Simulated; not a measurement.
**SnSb: how much relativity matters**

Aim: hold the cell of SnSb and change the physics step by step: no relativity; spin-orbit coupling on; point nuclei; inner shells corrected to Dirac's equation.

Method: DFT, at the level named in each step.

## Step 1: Starting point

It takes space group Fm-3m (No. 225, cubic). Conventional cell: a = 6.130 Å, b = 6.130 Å, c = 6.130 Å, α = 90.00°, β = 90.00°, γ = 90.00°. Around Sn (site symmetry m-3m) lie 6 Sb at 3.06 Å. Sb (site symmetry m-3m) has 6 Sn at 3.06 Å in its first shell of neighbours.

Structure file:

```cif
data_structure
_symmetry_space_group_name_H-M 'P 1'
_symmetry_Int_Tables_number 1
_cell_length_a 4.3346
_cell_length_b 4.3346
_cell_length_c 4.3346
_cell_angle_alpha 60.000
_cell_angle_beta 60.000
_cell_angle_gamma 60.000
_cell_volume 57.59
loop_
_atom_site_label
_atom_site_type_symbol
_atom_site_fract_x
_atom_site_fract_y
_atom_site_fract_z
_atom_site_occupancy
Sn1 Sn 0.00000 0.00000 0.00000 1
Sb1 Sb 0.50000 0.50000 0.50000 1
```

The cell comes from a crystallographic database entry that wasn't checked; take it as a given geometry, which may be far from equilibrium.

Atoms are numbered in the order of the input: Sn1, Sb2.

## Step 2: No relativity, LAPW

Contents of input.yaml:

```yaml
crystal:
  lattice:
    - [0.0, 3.065, 3.065]
    - [3.065, 0.0, 3.065]
    - [3.065, 3.065, 0.0]
  atoms:
    - { symbol: Sn, position: [0.0, 0.0, 0.0] }
    - { symbol: Sb, position: [0.5, 0.5, 0.5] }
kpoints:
  mp_grid: { grid: [9, 9, 9] }
  band_path:
    path:
      - [0.0, 0.0, 0.0]
      - [0.5, 0.0, 0.5]
      - [0.625, 0.25, 0.625]
      - [0.375, 0.375, 0.75]
      - [0.0, 0.0, 0.0]
      - [0.5, 0.5, 0.5]
      - [0.5, 0.25, 0.75]
      - [0.5, 0.0, 0.5]
    npoints: 5
scf:
  occupations: { method: fermi_dirac, width: 0.03 }
hamiltonian:
  xc: pbe
  pseudopotentials:
    kind: all_electron
    lapw: { basis_error: 0.001 }
    relativity: none
output:
  forces: true
  stress: true
  eigenvalues: true
```

Run with:

```
dft run input.yaml --threads 1 --pin off --max-ram 2048MiB --backend cpu --events-out ev --progress --plain --runs-dir out
```

Standard output, cut to the lines that bear on the results:

```text
LAPW: plane waves up to 7.275 Å⁻¹, error target 1.0e-3 eV per atom; Sn in spheres of 1.539 Å, 22 of its electrons in bands, Dirac shells []; Sb in spheres of 1.526 Å, 23 of its electrons in bands, Dirac shells []
[...]
Pseudopotentials: kind: all_electron
Pseudopotential: Sn, LAPW, valence charge 22, Schrödinger's equation, point nucleus
Pseudopotential: Sb, LAPW, valence charge 23, Schrödinger's equation, point nucleus
Functional definition: PBE
[...]
Crystal: 2 atoms, lattice volume = 57.587 Å³
Basis set: ecut = 201.63508975965186 eV, 339 PW (Γ), exchange–correlation at level 2
Bands: 27, of which v1, the nominal top of the filled ones, is band 23 counted from 1 (22 counted from 0)
Symmetry: 48 space group operations
Space group: Fm-3m (ITA 225), of the structure as read, at distance tolerance 3.9e-5 Å
k-points: 35 of 729
[...]
SCF iter   1: F=—  HF=-335803.421225 eV  |F-HF|=—  |Δ(HF+E_count)|=         —  Δρ=1.19e-2  dr2=9.88e-2  ethr=2.18e-4  ⟨swp⟩=3.0  Hψ=6234  notcnv=0
[...]
SCF iter   7: F=-335803.407485 eV  HF=-335803.407485 eV  |F-HF|=2.02e-8  |Δ(HF+E_count)|=   2.20e-7  Δρ=3.89e-6  dr2=6.30e-9  ethr=1.82e-10  ⟨swp⟩=3.0  Hψ=2975  notcnv=0
[...]
NSCF: frozen V_eff on 36 k-points
SCF converged after 7 iterations
Free energy (F): -335803.407485 eV
[...]
E sigma→0 (E₀):  -335803.405831 eV
Entropy (-TS):   -0.003309 eV (-1.654 meV/atom)
Fermi energy:    13.203939 eV
[...]
--- Forces (eV/Å), atoms counted from 1 ---
  atom   1  Sn    -0.00000000     0.00000000     0.00000000
  atom   2  Sb     0.00000000    -0.00000000    -0.00000000
[...]
--- Stress (GPa, compression-positive) ---
        1.680166       0.000000       0.000000
        0.000000       1.680166       0.000000
        0.000000       0.000000       1.680166
  P = ⅓ Tr σ = 1.6802 GPa (16.802 kbar)
--- Band table (eV; the first three rows and the last of 35) ---
[...]
```

It took 14 s on 1 thread of Arm Neoverse V2, shared host; peak memory 0.32 GiB.

In short: pressure 1.68 GPa; no gap.

## Step 3: Spin-orbit coupling on, LAPW

input.yaml: that of step 2 with these lines changed.

```diff
@@ -25,6 +25,3 @@
   xc: pbe
-  pseudopotentials:
-    kind: all_electron
-    lapw: { basis_error: 0.001 }
-    relativity: none
+  pseudopotentials: { kind: all_electron, lapw: { basis_error: 0.001 } }
 output:
@@ -33 +30,4 @@
   eigenvalues: true
+magnetization:
+  noncollinear: true
+  spin_orbit: true
```

Run with:

```
dft run input.yaml --threads 1 --pin off --max-ram 2048MiB --backend cpu --events-out ev --progress --plain --runs-dir out
```

Standard output:

```text
LAPW: plane waves up to 7.286 Å⁻¹, error target 1.0e-3 eV per atom; Dirac's equation on spinors; Sn in spheres of 1.539 Å, 22 of its electrons in bands; Sb in spheres of 1.526 Å, 23 of its electrons in bands
Engine: dft
[... 1 set-up line as earlier in the session ...]
Pseudopotential: Sn, LAPW, valence charge 22, Dirac's equation, gaussian nucleus
Pseudopotential: Sb, LAPW, valence charge 23, Dirac's equation, gaussian nucleus
[... 1 set-up line as earlier in the session ...]
  parameter kappa = 0.804
  parameter beta = 0.06672455060314922
  exchange = pbe_x(kappa = kappa, mu = beta*pi^2/3)
  correlation = pbe_c(beta = beta)
non-collinear run that drives no moment, with spin-orbit: no starting moment large enough to seed its density (crystal.atoms[].spin), no starting occupations that ask for one, no magnetisation constraint and no magnetic field, so the semilocal B_xc is pinned to zero
Crystal: 2 atoms, lattice volume = 57.587 Å³
Basis set: ecut = 202.26059990380801 eV, 339 PW (Γ), exchange–correlation at level 2
Bands: 54, of which v1, the nominal top of the filled ones, is band 45 counted from 1 (44 counted from 0)
Symmetry: 48 space group operations + 48 with time reversal
Magnetic group: BNS 225.117 (UNI 1619), of the structure as read, at distance tolerance 3.9e-5 Å
k-points: 35 of 729
Non-local potential: Sn, projectors of the file, none
Non-local potential: Sb, projectors of the file, none
Initial density: superposition of atomic densities (chi_scale 0.1, normalization cell, long waves kept (reshape's long-wave potential 0.00 eV rms))
Initial wavefunctions: plane waves of lowest kinetic energy (no species holds an atomic orbital)
Functional: x = pbe(κ = 0.804, μ = 0.2195149727645171), c = pbe(β = 0.06672455060314922)
iter 1 solved again at ethr=1.70e-4 eV; its pass at ethr=1.00e-1 eV (dr2=7.66e-2 eV) is discarded
SCF iter   1: F=—  HF=-344562.656594 eV  |F-HF|=—  |Δ(HF+E_count)|=         —  Δρ=1.05e-2  dr2=7.70e-2  dr2_m=0.00e0 (ungated)  ethr=1.70e-4  |M|=0.00e0 ∫|m|=0.00e0 μB  β_m=0.30  ⟨swp⟩=3.0  Hψ=12406  notcnv=0
preconditioner: auto → Kerker (q_TF=auto, 2.618 Å⁻¹)  [metal: Δε(μ)=0.058 eV  Ē_g=8.892 eV  σ=0.030 eV  W_gap=0.45  n_scr=14 (ndim 8)  ℏωp=14.7 eV  f_vac=0.006  D(μ)=1.90/eV (n_scr^D=14)]
spin=Noncollinear: Kerker preconditioning applied to the charge; magnetization (m_x, m_y, m_z) channels mix plain (no charge-response kernel on spin).
SCF iter   2: F=—  HF=-344562.644136 eV  |F-HF|=—  |Δ(HF+E_count)|=   1.25e-2  Δρ=8.33e-3  dr2=4.95e-2  dr2_m=0.00e0 (ungated)  ethr=1.70e-4  |M|=0.00e0 ∫|m|=0.00e0 μB  β_m=0.53  ⟨swp⟩=2.0  Hψ=5800  notcnv=0
SCF iter   3: F=—  HF=-344562.644046 eV  |F-HF|=—  |Δ(HF+E_count)|=   9.04e-5  Δρ=3.92e-3  dr2=1.30e-2  dr2_m=0.00e0 (ungated)  ethr=1.10e-4  |M|=0.00e0 ∫|m|=0.00e0 μB  β_m=0.67  ⟨swp⟩=2.0  Hψ=5924  notcnv=0
SCF iter   4: F=—  HF=-344562.645799 eV  |F-HF|=—  |Δ(HF+E_count)|=   1.75e-3  Δρ=1.41e-3  dr2=2.15e-3  dr2_m=0.00e0 (ungated)  ethr=2.89e-5  |M|=0.00e0 ∫|m|=0.00e0 μB  β_m=0.83  ⟨swp⟩=2.0  Hψ=5622  notcnv=0
SCF iter   5: F=—  HF=-344562.646074 eV  |F-HF|=—  |Δ(HF+E_count)|=   2.75e-4  Δρ=4.83e-4  dr2=2.26e-4  dr2_m=0.00e0 (ungated)  ethr=4.78e-6  |M|=0.00e0 ∫|m|=0.00e0 μB  β_m=0.82  ⟨swp⟩=2.0  Hψ=5692  notcnv=0
SCF iter   6: F=—  HF=-344562.646096 eV  |F-HF|=—  |Δ(HF+E_count)|=   2.21e-5  Δρ=2.94e-4  dr2=6.40e-5  dr2_m=0.00e0 (ungated)  ethr=5.02e-7  |M|=0.00e0 ∫|m|=0.00e0 μB  β_m=0.81  ⟨swp⟩=2.3  Hψ=5644  notcnv=0
SCF iter   7: F=—  HF=-344562.646137 eV  |F-HF|=—  |Δ(HF+E_count)|=   4.12e-5  Δρ=9.47e-5  dr2=7.11e-6  dr2_m=0.00e0 (ungated)  ethr=1.42e-7  |M|=0.00e0 ∫|m|=0.00e0 μB  β_m=0.91  ⟨swp⟩=3.0  Hψ=5904  notcnv=0
iter 8 solved again at ethr=1.34e-9 eV; its pass at ethr=1.58e-8 eV (dr2=6.02e-7 eV) is discarded
SCF iter   8: F=—  HF=-344562.646143 eV  |F-HF|=—  |Δ(HF+E_count)|=   5.74e-6  Δρ=2.30e-5  dr2=6.02e-7  dr2_m=0.00e0 (ungated)  ethr=1.34e-9  |M|=0.00e0 ∫|m|=0.00e0 μB  β_m=0.95  ⟨swp⟩=2.0  Hψ=9806  notcnv=0
SCF iter   9: F=-344562.646143 eV  HF=-344562.646143 eV  |F-HF|=2.97e-9  |Δ(HF+E_count)|=   9.21e-8  Δρ=7.69e-6  dr2=5.65e-8  dr2_m=0.00e0 (ungated)  ethr=1.34e-9  |M|=0.00e0 ∫|m|=0.00e0 μB  ⟨swp⟩=2.1  Hψ=5625  notcnv=0
SCF 1 converged in 9 iterations: F = -344562.646143 eV  dr2 = 5.65e-8
NSCF: frozen V_eff on 36 k-points
SCF converged after 9 iterations
Magnetization: |M| = 0.0000 μB,  M = (+0.0000, +0.0000, +0.0000) μB
Absolute magnetization: 0.0000 μB (∫|m|)
  site 0: m = (+0.0000, +0.0000, +0.0000) μB, |m| = 0.0000 μB  (R = 1.54 Å)
  site 1: m = (+0.0000, +0.0000, +0.0000) μB, |m| = 0.0000 μB  (R = 1.53 Å)
Free energy (F): -344562.646143 eV
Harris-Foulkes:  -344562.646143 eV  (|F-HF|=2.97e-9)
Internal energy: -344562.639847 eV  (E = F + TS)
E sigma→0 (E₀):  -344562.642995 eV
Entropy (-TS):   -0.006296 eV (-3.148 meV/atom)
Fermi energy:    12.824920 eV
--- Per-component energies (eV) ---
  E_band       = -1609.205070
  E_kinetic    = 363192.045477
  E_xc         = -9146.642244
  E_electrostatic = -698608.043079  (all electrons and nuclei)
  E_smearing   = -0.006296  (= −TS)
  E_closure    = 0.000000  (closes the sum)
  E_atoms      = -344554.678740  (free atoms, spherical and without spin; not in F)
  Σ components = -344562.646143   (vs F -344562.646143, Δ=0.00e0)
  Basis errors (estimates in eV, not in F): energy 3.2e-4 per atom: plane waves 3.1e-4 (1.7e-4 summed), levels above the bands 1.7e-81, relativity 1.1e-7, radial functions 9.4e-6, core shells 2.0e-9; eigenvalues (radial functions only) 1.1e-6; not estimated: angular momenta, meshes, grids; target (lapw.basis_error) 1.0e-3; muffin-tin radii Sn 1.539 Å, Sb 1.526 Å
--- Forces (eV/Å), atoms counted from 1 ---
  atom   1  Sn     0.00000000     0.00000000     0.00000000
  atom   2  Sb     0.00000000    -0.00000000    -0.00000000
  max |Σ_I F_I| component: 4.40e-25 eV/Å
--- Stress (GPa, compression-positive) ---
        1.687459       0.000000      -0.000000
        0.000000       1.687459      -0.000000
       -0.000000      -0.000000       1.687459
  P = ⅓ Tr σ = 1.6875 GPa (16.875 kbar)
--- Band table (eV; the first three rows and the last of 35) ---
  k-point 0: bands = ["-131.1038", "-131.1038", "-116.5265", "-116.5265", "-90.0688", "-90.0688", "-81.4845", "-81.4845", "-81.4845", "-81.4845", "-77.5882", "-77.5882", "-70.0230", "-70.0230", "-70.0230", "-70.0230", "-16.6645", "-16.6645", "-16.6645", "-16.6645", "-15.4278", "-15.4278", "-15.4278", "-15.4278", "-15.4201", "-15.4201", "-9.1900", "-9.1900", "-9.1900", "-9.1900", "-8.1557", "-8.1557", "-8.1557", "-8.1557", "-8.1492", "-8.1492", "1.1332", "1.1332", "10.4588", "10.4588", "11.5413", "11.5413", "12.2993", "12.2993", "12.2993", "12.2993", "16.8493", "16.8493", "17.6749", "17.6749", "17.6749", "17.6749", "18.2624", "18.2624"]
  k-point 1: bands = ["-131.1038", "-131.1038", "-116.5265", "-116.5265", "-90.0688", "-90.0688", "-81.4845", "-81.4845", "-81.4845", "-81.4845", "-77.5883", "-77.5883", "-70.0230", "-70.0230", "-70.0230", "-70.0230", "-16.6643", "-16.6643", "-16.6641", "-16.6641", "-15.4277", "-15.4277", "-15.4273", "-15.4273", "-15.4198", "-15.4198", "-9.1905", "-9.1905", "-9.1899", "-9.1899", "-8.1569", "-8.1569", "-8.1556", "-8.1556", "-8.1486", "-8.1486", "1.2721", "1.2721", "9.4342", "9.4342", "11.7368", "11.7368", "12.3135", "12.3135", "12.8493", "12.8493", "16.3117", "16.3117", "16.9701", "16.9701", "17.0785", "17.0785", "18.1305", "18.1305"]
  k-point 2: bands = ["-131.1038", "-131.1038", "-116.5265", "-116.5265", "-90.0688", "-90.0688", "-81.4845", "-81.4845", "-81.4845", "-81.4845", "-77.5883", "-77.5883", "-70.0230", "-70.0230", "-70.0230", "-70.0230", "-16.6639", "-16.6639", "-16.6632", "-16.6632", "-15.4273", "-15.4273", "-15.4259", "-15.4259", "-15.4189", "-15.4189", "-9.1920", "-9.1920", "-9.1898", "-9.1898", "-8.1601", "-8.1601", "-8.1554", "-8.1554", "-8.1470", "-8.1470", "1.6841", "1.6841", "7.8479", "7.8479", "11.8708", "11.8708", "12.3847", "12.3847", "13.4966", "13.4966", "15.2915", "15.2915", "15.8047", "15.8047", "16.0967", "16.0967", "18.5229", "18.5229"]
  k-point 34: bands = ["-131.1038", "-131.1038", "-116.5265", "-116.5265", "-90.0688", "-90.0688", "-81.4845", "-81.4845", "-81.4845", "-81.4845", "-77.5883", "-77.5883", "-70.0230", "-70.0230", "-70.0230", "-70.0230", "-16.6625", "-16.6625", "-16.6621", "-16.6621", "-15.4261", "-15.4261", "-15.4247", "-15.4247", "-15.4164", "-15.4164", "-9.1921", "-9.1921", "-9.1898", "-9.1898", "-8.1640", "-8.1640", "-8.1565", "-8.1565", "-8.1409", "-8.1409", "3.9608", "3.9608", "5.8482", "5.8482", "8.7012", "8.7012", "8.8225", "8.8225", "13.4659", "13.4659", "14.8637", "14.8637", "18.0114", "18.0114", "19.2809", "19.2809", "20.3568", "20.3568"]
```

Run time: 2.4 min. Hardware: 1 thread of Arm Neoverse V2, shared host; peak memory 0.54 GiB.

This run gives: pressure 1.69 GPa; no gap.

At the corners of the path (eV, zero at the Fermi level):

```tsv
point	band 43	band 44	band 45	band 46	band 47	band 48	band 49
Γ	-0.53	-0.53	-0.53	-0.53	4.02	4.02	4.85
X	-3.08	-3.08	-2.68	-2.68	2.57	2.57	6.45
U	-2.33	-2.33	-1.62	-1.62	4.35	4.35	4.53
K	-2.33	-2.33	-1.62	-1.62	4.35	4.35	4.53
Γ	-0.53	-0.53	-0.53	-0.53	4.02	4.02	4.85
L	0.06	0.06	0.68	0.68	1.10	1.10	1.34
W	-4.21	-4.21	0.99	0.99	1.77	1.77	5.66
X	-3.08	-3.08	-2.68	-2.68	2.57	2.57	6.45
```

[end of part 1 of 2]
